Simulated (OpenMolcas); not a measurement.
# Ir⁵⁺ among point charges: CASSCF and CASPT2 levels and susceptibility, part 2 of 2

Aim: the splitting of the states of Ir⁵⁺ in the field of 6 point charges, its lowest levels with spin-orbit coupling and its magnetic susceptibility.

OpenMolcas 26.06; ANO-RCC-VDZP, DKH2, active space 4 electrons in 5 orbitals (5d), orbitals: per spin and parity. Surroundings: 6 point charges of -1.36 e arranged as an octahedron (Oh), 2.21 Å from the ion.

**7. CASPT2: IPEA 0.25, imaginary shift 0.1 (closed shells correlated: 5s 5p)**

a.inp reads:

```
>>> COPY JOB001 $Project.JobIph
&CASPT2
Multistate=5 1 2 3 4 5
NoMult
Frozen=14 16
IPEA=0.25
Imaginary=0.1
MaxIter=60
WThr=0.0 0.3 0.05
PrWF=0.5
NoMix
>>> COPY JOB002 $Project.JobIph
&CASPT2
Multistate=45 1 2 3 4 5 6 7 8 9 10 11 12 13 14 15 16 17 18 19 20 21 22
23 24 25 26 27 28 29 30 31 32 33 34 35 36 37 38 39 40 41 42 43 44 45
NoMult
Frozen=14 16
IPEA=0.25
Imaginary=0.1
MaxIter=60
WThr=0.0 0.3 0.05
PrWF=0.5
NoMix
>>> COPY JOB003 $Project.JobIph
&CASPT2
Multistate=50 1 2 3 4 5 6 7 8 9 10 11 12 13 14 15 16 17 18 19 20 21 22
23 24 25 26 27 28 29 30 31 32 33 34 35 36 37 38 39 40 41 42 43 44 45 46
47 48 49 50
NoMult
Frozen=14 16
IPEA=0.25
Imaginary=0.1
MaxIter=60
WThr=0.0 0.3 0.05
PrWF=0.5
NoMix
```

Log:

```text
Orbital specifications:
      -----------------------

      Symmetry species                           1   2
                                                ag  au
      Frozen orbitals                           14  16
      Inactive orbitals                          1   3
      Active orbitals                            5   0
      Secondary orbitals                         7  13
      Deleted orbitals                           0   0
      Number of basis functions                 27  32
Type of calculation                        SS-CASPT2
      Fock operator                              state-specific
      IPEA shift                                 0.25
      Real shift                                 0.00
      Imaginary shift                            0.10
      The input orbitals will be transformed to quasi-canonical
Reference energy:      -17814.9462496230
      E2 (Non-variational):      -0.1533566232
      Shift correction:          -0.0000612297
      E2 (Variational):          -0.1534178529
      Total energy:          -17815.0996674759
      Residual norm:              0.0000007638
      Reference weight:           0.97110
      Contributions to the CASPT2 correlation energy
      Active & Virtual Only:         -0.0211851409
      One Inactive Excited:          -0.0774492278
      Two Inactive Excited:          -0.0547222545
Reference energy:      -17814.9462496230
      E2 (Non-variational):      -0.1533854997
      Shift correction:          -0.0000612690
      E2 (Variational):          -0.1534467688
      Total energy:          -17815.0996963917
      Residual norm:              0.0000008174
      Reference weight:           0.97109
      Contributions to the CASPT2 correlation energy
      Active & Virtual Only:         -0.0211852844
      One Inactive Excited:          -0.0774782832
      Two Inactive Excited:          -0.0547219321
::    CASPT2 Root  1     Total energy: -17815.09966748
::    CASPT2 Root  2     Total energy: -17815.09969639
::    CASPT2 Root  3     Total energy: -17815.08402382
::    CASPT2 Root  4     Total energy: -17815.08402382
::    CASPT2 Root  5     Total energy: -17815.08402445
Orbital specifications:
      -----------------------

      Symmetry species                           1   2
                                                ag  au
      Frozen orbitals                           14  16
      Inactive orbitals                          1   3
      Active orbitals                            5   0
      Secondary orbitals                         7  13
      Deleted orbitals                           0   0
      Number of basis functions                 27  32
Type of calculation                        SS-CASPT2
      Fock operator                              state-specific
      IPEA shift                                 0.25
      Real shift                                 0.00
      Imaginary shift                            0.10
      The input orbitals will be transformed to quasi-canonical
Reference energy:      -17814.8642397512
      E2 (Non-variational):      -0.1561033984
      Shift correction:          -0.0000671993
      E2 (Variational):          -0.1561705977
      Total energy:          -17815.0204103489
      Residual norm:              0.0000003084
      Reference weight:           0.97026
      Contributions to the CASPT2 correlation energy
      Active & Virtual Only:         -0.0223142919
      One Inactive Excited:          -0.0801814771
      Two Inactive Excited:          -0.0536076295
Reference energy:      -17814.8642397512
      E2 (Non-variational):      -0.1560865202
      Shift correction:          -0.0000663076
      E2 (Variational):          -0.1561528278
      Total energy:          -17815.0203925790
      Residual norm:              0.0000003093
      Reference weight:           0.97030
      Contributions to the CASPT2 correlation energy
      Active & Virtual Only:         -0.0222845784
      One Inactive Excited:          -0.0801939201
      Two Inactive Excited:          -0.0536080217
::    CASPT2 Root  1     Total energy: -17815.02041035
::    CASPT2 Root  2     Total energy: -17815.02039258
::    CASPT2 Root  3     Total energy: -17815.02039166
::    CASPT2 Root  4     Total energy: -17815.01211971
::    CASPT2 Root  5     Total energy: -17815.01234188
::    CASPT2 Root  6     Total energy: -17815.01021060
::    CASPT2 Root  7     Total energy: -17815.01051256
::    CASPT2 Root  8     Total energy: -17815.01015827
::    CASPT2 Root  9     Total energy: -17815.00791903
::    CASPT2 Root 10     Total energy: -17815.00790319
::    CASPT2 Root 11     Total energy: -17815.00794472
::    CASPT2 Root 12     Total energy: -17815.00455714
::    CASPT2 Root 13     Total energy: -17814.99675615
::    CASPT2 Root 14     Total energy: -17814.99674947
::    CASPT2 Root 15     Total energy: -17814.99645316
::    CASPT2 Root 16     Total energy: -17814.99768573
::    CASPT2 Root 17     Total energy: -17814.99377730
::    CASPT2 Root 18     Total energy: -17814.99384089
::    CASPT2 Root 19     Total energy: -17814.99393598
::    CASPT2 Root 20     Total energy: -17814.98987299
::    CASPT2 Root 21     Total energy: -17814.98991460
::    CASPT2 Root 22     Total energy: -17814.98767404
::    CASPT2 Root 23     Total energy: -17814.98807276
::    CASPT2 Root 24     Total energy: -17814.98793793
::    CASPT2 Root 25     Total energy: -17814.97971409
::    CASPT2 Root 26     Total energy: -17814.97976373
::    CASPT2 Root 27     Total energy: -17814.97997505
::    CASPT2 Root 28     Total energy: -17814.97717916
::    CASPT2 Root 29     Total energy: -17814.97722328
::    CASPT2 Root 30     Total energy: -17814.97721310
Orbital specifications:
      -----------------------

      Symmetry species                           1   2
                                                ag  au
      Frozen orbitals                           14  16
      Inactive orbitals                          1   3
      Active orbitals                            5   0
      Secondary orbitals                         7  13
      Deleted orbitals                           0   0
      Number of basis functions                 27  32
Type of calculation                        SS-CASPT2
      Fock operator                              state-specific
      IPEA shift                                 0.25
      Real shift                                 0.00
      Imaginary shift                            0.10
      The input orbitals will be transformed to quasi-canonical
Reference energy:      -17814.8195101408
      E2 (Non-variational):      -0.1586726968
      Shift correction:          -0.0000661727
      E2 (Variational):          -0.1587388694
      Total energy:          -17814.9782490102
      Residual norm:              0.0000002120
      Reference weight:           0.96979
      Contributions to the CASPT2 correlation energy
      Active & Virtual Only:         -0.0223649217
      One Inactive Excited:          -0.0832291276
      Two Inactive Excited:          -0.0530786475
Reference energy:      -17814.8195101408
      E2 (Non-variational):      -0.1585416448
      Shift correction:          -0.0000659969
      E2 (Variational):          -0.1586076416
      Total energy:          -17814.9781177825
      Residual norm:              0.0000002114
      Reference weight:           0.96983
      Contributions to the CASPT2 correlation energy
      Active & Virtual Only:         -0.0223215449
      One Inactive Excited:          -0.0831634717
      Two Inactive Excited:          -0.0530566282
::    CASPT2 Root  1     Total energy: -17814.97824901
::    CASPT2 Root  2     Total energy: -17814.97811778
::    CASPT2 Root  3     Total energy: -17814.97806084
::    CASPT2 Root  4     Total energy: -17814.97724343
::    CASPT2 Root  5     Total energy: -17814.97713591
::    CASPT2 Root  6     Total energy: -17814.96936199
::    CASPT2 Root  7     Total energy: -17814.96974814
::    CASPT2 Root  8     Total energy: -17814.96996372
::    CASPT2 Root  9     Total energy: -17814.97006206
::    CASPT2 Root 10     Total energy: -17814.96969639
::    CASPT2 Root 11     Total energy: -17814.96586516
::    CASPT2 Root 12     Total energy: -17814.96591146
::    CASPT2 Root 13     Total energy: -17814.96610338
::    CASPT2 Root 14     Total energy: -17814.95481115
::    CASPT2 Root 15     Total energy: -17814.95462284
::    CASPT2 Root 16     Total energy: -17814.95471794
::    CASPT2 Root 17     Total energy: -17814.95611863
::    CASPT2 Root 18     Total energy: -17814.95610558
::    CASPT2 Root 19     Total energy: -17814.94751833
::    CASPT2 Root 20     Total energy: -17814.94002305
::    CASPT2 Root 21     Total energy: -17814.94065426
::    CASPT2 Root 22     Total energy: -17814.94071330
::    CASPT2 Root 23     Total energy: -17814.94439296
::    CASPT2 Root 24     Total energy: -17814.94461456
::    CASPT2 Root 25     Total energy: -17814.92572660
::    CASPT2 Root 26     Total energy: -17814.92731522
::    CASPT2 Root 27     Total energy: -17814.92706918
::    CASPT2 Root 28     Total energy: -17814.92709924
::    CASPT2 Root 29     Total energy: -17814.91225754
::    CASPT2 Root 30     Total energy: -17814.91222301
```

This run took 8.3 s in all on 1 thread, shared host.

SS-CASPT2: lowest energy less the reference's lowest, -0.1534 hartree; reference weights 0.961 to 0.971.

Spin-free states, with their symmetry labels:

| state | degeneracy | E (cm-1) | free-ion L (%) |
| --- | --- | --- | --- |
| 5E | 2 | 0 | D (100) |
| 5T2 | 3 | 3437 | D (100) |
| 3T1 | 3 | 17401 | H (72) |
| 3E | 2 | 19193 | H (97) |
| 3T1 | 3 | 19618 | H (48) |
| 3T2 | 3 | 20139 | H (70) |
| 3A2 | 1 | 20877 | F (100) |
| 3A1 | 1 | 22386 | G (100) |
| 3T1 | 3 | 22612 | H (61) |
| 3T2 | 3 | 23227 | F (61) |
| 3E | 2 | 24096 | G (93) |
| 3T1 | 3 | 24534 | G (68) |
| 3T1 | 3 | 26307 | F (44) |
| 1T2 | 3 | 26675 | I (65) |
| 3T2 | 3 | 26881 | G (87) |
| 1E | 2 | 26884 | I (89) |
| 1T2 | 3 | 28478 | I (50) |
| 1A1 | 1 | 28529 | I (52) |
| 1A2 | 1 | 28602 | I (99) |
| 3E | 2 | 29026 | D (95) |
| 1T1 | 3 | 29349 | I (62) |
| 3T2 | 3 | 30359 | D (97) |
| 1E | 2 | 31510 | G (91) |
| 1T2 | 3 | 31816 | I (82) |

With spin-orbit coupling:

```
E (cm-1)  Degeneracy  Label  2S+1
       0           1     A1     5
    5840           3     T1     5
   10110           2      E     5
   10890           3     T2     5
   13080           1     A2     5
   14700           3     T2     5
   15430           3     T1     5
   16890           1     A1     5
   17100           2      E     5
   17210           3     T1     5
   17340           3     T2     5
   22690           1     A1     3
   25080           3     T2     3
   25490           2      E     3
   26170           3     T1     3
   28120           1     A1     3
   28530           3     T1     3
   30440           3     T2     3
   30810           3     T2     3
   31160           2      E     3
   31340           3     T1     3
   32370           3     T1     3
   32640           2      E     3
   32820           1     A2     3
```

Powder χT (cm³ K/mol): 0.00 at 2 K, 0.00 at 5 K, 0.00 at 10 K, 0.00 at 20 K, 0.01 at 50 K, 0.01 at 100 K, 0.02 at 150 K, 0.03 at 200 K, 0.04 at 250 K, 0.04 at 300 K.

**8. The methods side by side**

A. CASSCF
B. SS-CASPT2, IPEA 0.25, imaginary shift 0.1 (closed shells correlated: 5s 5p)

| method | ground state | first state of that spin (cm-1) | first gap with spin-orbit (cm-1) | χT at 300 K |
| --- | --- | --- | --- | --- |
| A | 5E | 5T2 3358 | 5498.1 | 0.05 |
| B | 5E | 5T2 3437 | 5840.0 | 0.04 |

**9. Summary of results**

This closing draws on all 2 parts.

| quantity | value |
| --- | --- |
| method | SS-CASPT2, IPEA 0.25, imaginary shift 0.1 (closed shells correlated: 5s 5p) |
| spin-free ground state | 5E, 2-fold in its orbital part |
| first state of the same spin within the active space | 5T2 at 3440 cm⁻¹ |
| lowest level | 1-fold A1 |
| next level | 5840.0 cm⁻¹ |
| χT at 300 K | 0.04 cm³ K/mol |
| effective moment at 300 K | 0.58 μB |

Cost by method:

| method | time of its own steps | time with the reference |
| --- | --- | --- |
| A. CASSCF | 26 s | 26 s |
| B. SS-CASPT2, IPEA 0.25, imaginary shift 0.1, +5s 5p | 8.3 s | 34 s |

Times are of one thread on a shared host.

What this shows: The spin-free ground state (5E) comes to 100 % from free-ion D terms and keeps the highest spin of the shell. χT at 300 K is 0.04, against 3.01 cm³ K/mol for the spin alone, so spin-orbit coupling lowers it. An active space of the d shell alone favours high spin; real ions in strong fields can be low spin. CASPT2 does not keep the components of a term degenerate, and the means are used. An orbital doublet at a regular site is open to a Jahn-Teller distortion, which this geometry leaves out. The field of point charges can differ much from that of real complexes. With metal d orbitals alone active, the gaps between spin states are rough; where two lie within a few thousand cm-1, their order is open. Point charges carry no covalency, so the field is a model and not that of real ligands.
